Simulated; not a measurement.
**Ti: a line through a two-coordinate scan**

Aim: follow the energy of Ti (P6/mmm, No. 191; 3 atoms in the cell) along one coordinate, lattice constant a (and b), with the other held at lattice constant c = 2.719 Å.

Method: DFT PBE, scalar-relativistic, plane waves, PAW.

17 further runs of the same task are left out: 17 set aside as unsound or not needed. Runs told in other sessions of the task aren't counted.

## 1. The starting structure

It takes space group P6/mmm (No. 191, hexagonal). The conventional cell has a = 4.579 Å, b = 4.579 Å, c = 2.832 Å, α = 90.00°, β = 90.00°, γ = 120.00°. Around Ti (site symmetry 6/mmm) lie 14 Ti at 2.83 to 3.00 Å. Ti (site symmetry -6m2) is surrounded by 11 Ti at 2.64 to 3.00 Å.

As a file:

```cif
data_structure
_symmetry_space_group_name_H-M 'P 1'
_symmetry_Int_Tables_number 1
_cell_length_a 4.5791
_cell_length_b 4.5791
_cell_length_c 2.8318
_cell_angle_alpha 90.000
_cell_angle_beta 90.000
_cell_angle_gamma 120.000
_cell_volume 51.42
loop_
_atom_site_label
_atom_site_type_symbol
_atom_site_fract_x
_atom_site_fract_y
_atom_site_fract_z
_atom_site_occupancy
Ti1 Ti 0.00000 0.00000 0.00000 1
Ti2 Ti 0.33333 0.66667 0.50000 1
Ti3 Ti 0.66667 0.33333 0.50000 1
```

It goes back to an entry of the Materials Project, which need not be the stable form.

This cell was relaxed beforehand with the same method: volume 17.14 Å³/atom, gap on the mesh none (metal).

## 2. Plan of the line

The energy is mapped over the lattice constants a and c of the conventional cell.

The axes are (1) lattice constant a (and b): 7 values from 4.442 to 4.716 Å; (2) lattice constant c: 7 values from 2.492 to 3.172 Å.

Nothing else is relaxed (symmetry fixes all fractional coordinates). Energies count from the relaxed crystal. Points are written as (first, second).

## 3. Grid point (4.442 Å, 2.719 Å)

Input file input.yaml:

```yaml
crystal:
  lattice:
    - [4.4417, 0.0, 0.0]
    - [-2.22085, 3.846625036, 0.0]
    - [0.0, 0.0, 2.7185]
  atoms:
    - { symbol: Ti, position: [0.0, 0.0, 0.0] }
    - { symbol: Ti, position: [0.3333333333, 0.6666666667, 0.5] }
    - { symbol: Ti, position: [0.6666666667, 0.3333333333, 0.5] }
basis:
  ecutwfc: 520.0
kpoints:
  mp_grid: { grid: [12, 12, 14] }
hamiltonian:
  xc: pbe
  pseudopotentials: { kind: paw, paw: { folder: soft_1 } }
scf:
  occupations: { method: gaussian, width: 0.15 }
output:
  forces: true
  stress: true
  eigenvalues: true
```

On the command line:

```
dft run input.yaml --threads 2 --pin off --max-ram 4096MiB --backend cpu --events-out ev --progress --plain --runs-dir out
```

The program printed, shortened:

```text
Warning: RAYON_NUM_THREADS=2 ignored (pool sized by the plan → 2); use --threads N
[...]
Pseudopotentials: kind: paw
Pseudopotential: Ti, paw, valence charge 12, recommended cutoff 420 eV (normal), <dir>
Functional definition: PBE
[...]
Crystal: 3 atoms, lattice volume = 46.447 Å³
Basis set: ecut = 520 eV, 1289 PW (Γ), exchange–correlation on 72×72×48 points (8 copies of the dense FFT grid, shifted against one another)
Bands: 22, of which v1, the nominal top of the filled ones, is band 18 counted from 1 (17 counted from 0)
Symmetry: 24 space group operations
Space group: P6/mmm (ITA 191), of the structure as read, at distance tolerance 3.6e-5 Å
k-points: 152 of 2016
[...]
SCF iter   1: F=—  HF=-7499.438327 eV  |F-HF|=—  |Δ(HF+E_count)|=         —  Δρ=6.21e-2  dr2=1.98e0  ethr=3.10e-3  ⟨swp⟩=3.1  Hψ=11358  notcnv=0
[...]
SCF iter   7: F=-7498.841643 eV  HF=-7498.841643 eV  |F-HF|=9.60e-9  |Δ(HF+E_count)|=   2.34e-7  Δρ=1.25e-5  dr2=4.73e-8  ethr=2.78e-10  ⟨swp⟩=3.2  Hψ=11484  notcnv=0
the search or the solves at the SCF's close seem to have found levels that the self-consistency loop had missed (the run counts 4). By its estimate they hold under 1e-12 electrons; where the run keeps them, the occupations were computed again with them
[...]
SCF converged after 7 iterations
Free energy (F): -7498.841643 eV
[...]
E sigma→0 (E₀):  -7498.826135 eV
Entropy (-TS):   -0.031016 eV (-10.339 meV/atom)
Fermi energy:    15.039218 eV
[...]
--- Forces (eV/Å), atoms counted from 1 ---
  atom   1  Ti    -0.00000000    -0.00000000     0.00000000
  atom   2  Ti    -0.00000000     0.00000000     0.00000000
  atom   3  Ti     0.00000000    -0.00000000     0.00000000
[...]
--- Stress (GPa, compression-positive) ---
       12.688943       0.000000      -0.000000
        0.000000      12.688943      -0.000000
       -0.000000      -0.000000      15.887284
  P = ⅓ Tr σ = 13.7551 GPa (137.551 kbar)
--- Band table (eV; the first three rows and the last of 152) ---
  k-point 0: bands = ["-41.5818", "-41.3327", "-41.1214", "-17.9516", "-17.9516", "-17.9231", "-17.9231", "-17.4559", "-17.2260", "-17.1356", "-17.1305", "-17.1305", "8.7924", "12.8392", "14.3147", "14.3147", "14.3962", "14.3962", "14.9972", "15.7318", "16.4648", "16.4648"]
[...]
```

Run time: 13 s. Hardware: 2 threads of Arm Neoverse N1, shared host; peak memory 0.43 GiB.

On the map this point reads 67 meV/atom.

## 4. Point (4.533 Å, 2.719 Å)

input.yaml, as its differences from that of step 3:

```diff
@@ -2,4 +2,4 @@
   lattice:
-    - [4.4417, 0.0, 0.0]
-    - [-2.22085, 3.846625036, 0.0]
+    - [4.5333, 0.0, 0.0]
+    - [-2.26665, 3.925952963, 0.0]
     - [0.0, 0.0, 2.7185]
```

On the command line:

```
dft run input.yaml --threads 2 --pin off --max-ram 4096MiB --backend cpu --events-out ev --progress --plain --runs-dir out
```

The program printed, shortened:

```text
Warning: RAYON_NUM_THREADS=2 ignored (pool sized by the plan → 2); use --threads N
[...]
[... 3 set-up lines as earlier in the session ...]
[...]
Crystal: 3 atoms, lattice volume = 48.383 Å³
Basis set: ecut = 520 eV, 1301 PW (Γ), exchange–correlation on 72×72×48 points (8 copies of the dense FFT grid, shifted against one another)
Bands: 22, of which v1, the nominal top of the filled ones, is band 18 counted from 1 (17 counted from 0)
[... 2 set-up lines as earlier in the session ...]
k-points: 152 of 2016
[...]
SCF iter   1: F=—  HF=-7499.561769 eV  |F-HF|=—  |Δ(HF+E_count)|=         —  Δρ=6.14e-2  dr2=2.01e0  ethr=3.10e-3  ⟨swp⟩=3.1  Hψ=11309  notcnv=0
[...]
SCF iter   8: F=-7498.950164 eV  HF=-7498.950164 eV  |F-HF|=1.61e-9  |Δ(HF+E_count)|=   7.55e-9  Δρ=2.56e-6  dr2=2.49e-9  ethr=2.78e-10  ⟨swp⟩=3.6  Hψ=9927  notcnv=0
the search or the solves at the SCF's close seem to have found levels that the self-consistency loop had missed (the run counts 3). By its estimate they hold under 1e-12 electrons; where the run keeps them, the occupations were computed again with them
[...]
SCF converged after 8 iterations
Free energy (F): -7498.950164 eV
[...]
E sigma→0 (E₀):  -7498.934709 eV
Entropy (-TS):   -0.030910 eV (-10.303 meV/atom)
Fermi energy:    14.315849 eV
[...]
--- Forces (eV/Å), atoms counted from 1 ---
  atom   1  Ti    -0.00000000     0.00000000     0.00000000
  atom   2  Ti     0.00000000    -0.00000000     0.00000000
  atom   3  Ti     0.00000000     0.00000000     0.00000000
[...]
--- Stress (GPa, compression-positive) ---
        5.483029       0.000000       0.000000
       -0.000000       5.483029       0.000000
        0.000000       0.000000      12.549823
  P = ⅓ Tr σ = 7.8386 GPa (78.386 kbar)
--- Band table (eV; the first three rows and the last of 152) ---
[... band rows left out ...]
[...]
```

Run time: 13 s. Hardware: 2 threads of Arm Neoverse N1, shared host; peak memory 0.44 GiB.

Energy on the map's scale: 31 meV/atom.

## 5. Point (4.579 Å, 2.719 Å)

input.yaml, as its differences from that of step 4:

```diff
@@ -2,4 +2,4 @@
   lattice:
-    - [4.5333, 0.0, 0.0]
-    - [-2.26665, 3.925952963, 0.0]
+    - [4.5790987804, 0.0, 0.0]
+    - [-2.2895493902, 3.9656158702, 0.0]
     - [0.0, 0.0, 2.7185]
```

On the command line:

```
dft run input.yaml --threads 2 --pin off --max-ram 4096MiB --backend cpu --events-out ev --progress --plain --runs-dir out
```

The program printed, shortened:

```text
Warning: RAYON_NUM_THREADS=2 ignored (pool sized by the plan → 2); use --threads N
[...]
[... 3 set-up lines as earlier in the session ...]
[...]
Crystal: 3 atoms, lattice volume = 49.365 Å³
Basis set: ecut = 520 eV, 1325 PW (Γ), exchange–correlation on 72×72×48 points (8 copies of the dense FFT grid, shifted against one another)
Bands: 22, of which v1, the nominal top of the filled ones, is band 18 counted from 1 (17 counted from 0)
[... 1 set-up line as earlier in the session ...]
Space group: P6/mmm (ITA 191), of the structure as read, at distance tolerance 3.7e-5 Å
k-points: 152 of 2016
[...]
SCF iter   1: F=—  HF=-7499.591175 eV  |F-HF|=—  |Δ(HF+E_count)|=         —  Δρ=6.10e-2  dr2=2.03e0  ethr=3.10e-3  ⟨swp⟩=3.1  Hψ=11292  notcnv=0
[...]
SCF iter   8: F=-7498.973817 eV  HF=-7498.973817 eV  |F-HF|=1.04e-9  |Δ(HF+E_count)|=   3.56e-9  Δρ=2.32e-6  dr2=1.82e-9  ethr=2.78e-10  ⟨swp⟩=3.5  Hψ=9927  notcnv=0
the search or the solves at the SCF's close seem to have found levels that the self-consistency loop had missed (the run counts 3). By its estimate they hold under 1e-12 electrons; where the run keeps them, the occupations were computed again with them
[...]
SCF converged after 8 iterations
Free energy (F): -7498.973817 eV
[...]
E sigma→0 (E₀):  -7498.958262 eV
Entropy (-TS):   -0.031111 eV (-10.370 meV/atom)
Fermi energy:    13.967547 eV
[...]
--- Forces (eV/Å), atoms counted from 1 ---
  atom   1  Ti     0.00000000    -0.00000000     0.00000000
  atom   2  Ti     0.00000000    -0.00000000     0.00000000
  atom   3  Ti     0.00000000     0.00000000    -0.00000000
[...]
--- Stress (GPa, compression-positive) ---
        2.280003       0.000000      -0.000000
        0.000000       2.280003      -0.000000
       -0.000000      -0.000000      11.082802
  P = ⅓ Tr σ = 5.2143 GPa (52.143 kbar)
--- Band table (eV; the first three rows and the last of 152) ---
[... band rows left out ...]
[...]
```

It took 14 s on 2 threads of Arm Neoverse N1, shared host; peak memory 0.44 GiB.

Energy on the map's scale: 23 meV/atom.

## 6. Grid point (4.671 Å, 2.719 Å)

input.yaml, as its differences from that of step 5:

```diff
@@ -2,4 +2,4 @@
   lattice:
-    - [4.5790987804, 0.0, 0.0]
-    - [-2.2895493902, 3.9656158702, 0.0]
+    - [4.6707, 0.0, 0.0]
+    - [-2.33535, 4.0449448535, 0.0]
     - [0.0, 0.0, 2.7185]
```

On the command line:

```
dft run input.yaml --threads 2 --pin off --max-ram 4096MiB --backend cpu --events-out ev --progress --plain --runs-dir out
```

The program printed, shortened:

```text
Warning: RAYON_NUM_THREADS=2 ignored (pool sized by the plan → 2); use --threads N
[...]
[... 3 set-up lines as earlier in the session ...]
[...]
Crystal: 3 atoms, lattice volume = 51.360 Å³
Basis set: ecut = 520 eV, 1361 PW (Γ), exchange–correlation on 72×72×48 points (8 copies of the dense FFT grid, shifted against one another)
Bands: 22, of which v1, the nominal top of the filled ones, is band 18 counted from 1 (17 counted from 0)
[... 2 set-up lines as earlier in the session ...]
k-points: 152 of 2016
[...]
SCF iter   1: F=—  HF=-7499.590817 eV  |F-HF|=—  |Δ(HF+E_count)|=         —  Δρ=6.02e-2  dr2=2.06e0  ethr=3.10e-3  ⟨swp⟩=3.1  Hψ=11262  notcnv=0
[...]
SCF iter   8: F=-7498.966097 eV  HF=-7498.966097 eV  |F-HF|=8.18e-10  |Δ(HF+E_count)|=  7.08e-10  Δρ=2.24e-6  dr2=1.55e-9  ethr=2.78e-10  ⟨swp⟩=3.9  Hψ=10113  notcnv=0
[...]
SCF converged after 8 iterations
Free energy (F): -7498.966097 eV
[...]
E sigma→0 (E₀):  -7498.949154 eV
Entropy (-TS):   -0.033887 eV (-11.296 meV/atom)
Fermi energy:    13.300351 eV
[...]
--- Forces (eV/Å), atoms counted from 1 ---
  atom   1  Ti     0.00000000     0.00000000     0.00000000
  atom   2  Ti    -0.00000000     0.00000000     0.00000000
  atom   3  Ti     0.00000000    -0.00000000    -0.00000000
[...]
--- Stress (GPa, compression-positive) ---
       -3.316626      -0.000000      -0.000000
        0.000000      -3.316626       0.000000
       -0.000000       0.000000       8.341218
  P = ⅓ Tr σ = 0.5693 GPa (5.693 kbar)
--- Band table (eV; the first three rows and the last of 152) ---
  k-point 0: bands = ["-43.4180", "-43.1927", "-43.0622", "-19.7454", "-19.7454", "-19.6393", "-19.6393", "-19.2690", "-19.1230", "-19.1230", "-19.1143", "-19.0526", "7.3189", "11.4848", "12.5898", "12.5898", "12.6703", "12.6703", "13.0328", "13.7162", "14.6156", "14.6156"]
[...]
```

Run time: 11 s. Hardware: 2 threads of Arm Neoverse N1, shared host; peak memory 0.44 GiB.

On the map this point reads 25 meV/atom.

## 7. The run at (4.716 Å, 2.719 Å)

input.yaml, as its differences from that of step 6:

```diff
@@ -2,4 +2,4 @@
   lattice:
-    - [4.6707, 0.0, 0.0]
-    - [-2.33535, 4.0449448535, 0.0]
+    - [4.7165, 0.0, 0.0]
+    - [-2.35825, 4.0846088169, 0.0]
     - [0.0, 0.0, 2.7185]
```

On the command line:

```
dft run input.yaml --threads 2 --pin off --max-ram 4096MiB --backend cpu --events-out ev --progress --plain --runs-dir out
```

The program printed, shortened:

```text
Warning: RAYON_NUM_THREADS=2 ignored (pool sized by the plan → 2); use --threads N
[...]
[... 3 set-up lines as earlier in the session ...]
[...]
Crystal: 3 atoms, lattice volume = 52.372 Å³
Basis set: ecut = 520 eV, 1409 PW (Γ), exchange–correlation on 72×72×48 points (8 copies of the dense FFT grid, shifted against one another)
Bands: 22, of which v1, the nominal top of the filled ones, is band 18 counted from 1 (17 counted from 0)
[... 2 set-up lines as earlier in the session ...]
k-points: 152 of 2016
[...]
SCF iter   1: F=—  HF=-7499.563573 eV  |F-HF|=—  |Δ(HF+E_count)|=         —  Δρ=5.98e-2  dr2=2.08e0  ethr=3.10e-3  ⟨swp⟩=3.1  Hψ=11269  notcnv=0
[...]
SCF iter   8: F=-7498.937504 eV  HF=-7498.937504 eV  |F-HF|=3.42e-9  |Δ(HF+E_count)|=   1.10e-8  Δρ=4.04e-6  dr2=5.42e-9  ethr=2.78e-10  ⟨swp⟩=4.1  Hψ=10388  notcnv=0
[...]
SCF converged after 8 iterations
Free energy (F): -7498.937504 eV
[...]
E sigma→0 (E₀):  -7498.918873 eV
Entropy (-TS):   -0.037261 eV (-12.420 meV/atom)
Fermi energy:    12.983556 eV
[...]
--- Forces (eV/Å), atoms counted from 1 ---
  atom   1  Ti    -0.00000000     0.00000000     0.00000000
  atom   2  Ti     0.00000000     0.00000000     0.00000000
  atom   3  Ti    -0.00000000    -0.00000000     0.00000000
[...]
--- Stress (GPa, compression-positive) ---
       -5.680796       0.000000       0.000000
       -0.000000      -5.680796       0.000000
        0.000000       0.000000       6.929796
  P = ⅓ Tr σ = -1.4773 GPa (-14.773 kbar)
--- Band table (eV; the first three rows and the last of 152) ---
  k-point 0: bands = ["-43.7570", "-43.5365", "-43.4186", "-20.0765", "-20.0765", "-19.9615", "-19.9615", "-19.6046", "-19.4878", "-19.4878", "-19.4615", "-19.4049", "7.0556", "11.2253", "12.2762", "12.2762", "12.3560", "12.3560", "12.6710", "13.3473", "14.2752", "14.2752"]
[...]
```

It took 11 s on 2 threads of Arm Neoverse N1, shared host; peak memory 0.45 GiB.

Energy on the map's scale: 35 meV/atom.

## 8. What came out

```
lattice constant a (and b) (Å)  step  energy (meV/atom)  slope (meV/atom per Å)  pressure (GPa)
                         4.442     3                 67                    −552            13.8
                         4.487     –                 45                    −393            10.7
                         4.533     4                 31                    −243             7.8
                         4.579     5                 23                    −102             5.2
                         4.625     –                 21                      30             2.8
                         4.671     6                 25                     152             0.6
                         4.716     7                 35                     262            −1.5
```

Energies count from the relaxed crystal. Rows without a step come from runs not printed here or follow by symmetry. Slopes come from the forces (and the stress, where the cell changes), not from differences of energies.

What this shows: Of the points computed the energy is lowest at 4.625 Å, 21 meV/atom from the zero. Energies and slopes round the minimum, fitted together, put the minimum at 4.6144 Å, with a curvature of about 2800 meV/atom per Å². The highest point computed, at 4.442 Å, lies 46 meV/atom above the lowest. This is one cut through a surface in two coordinates; the map's lowest point lies off it.
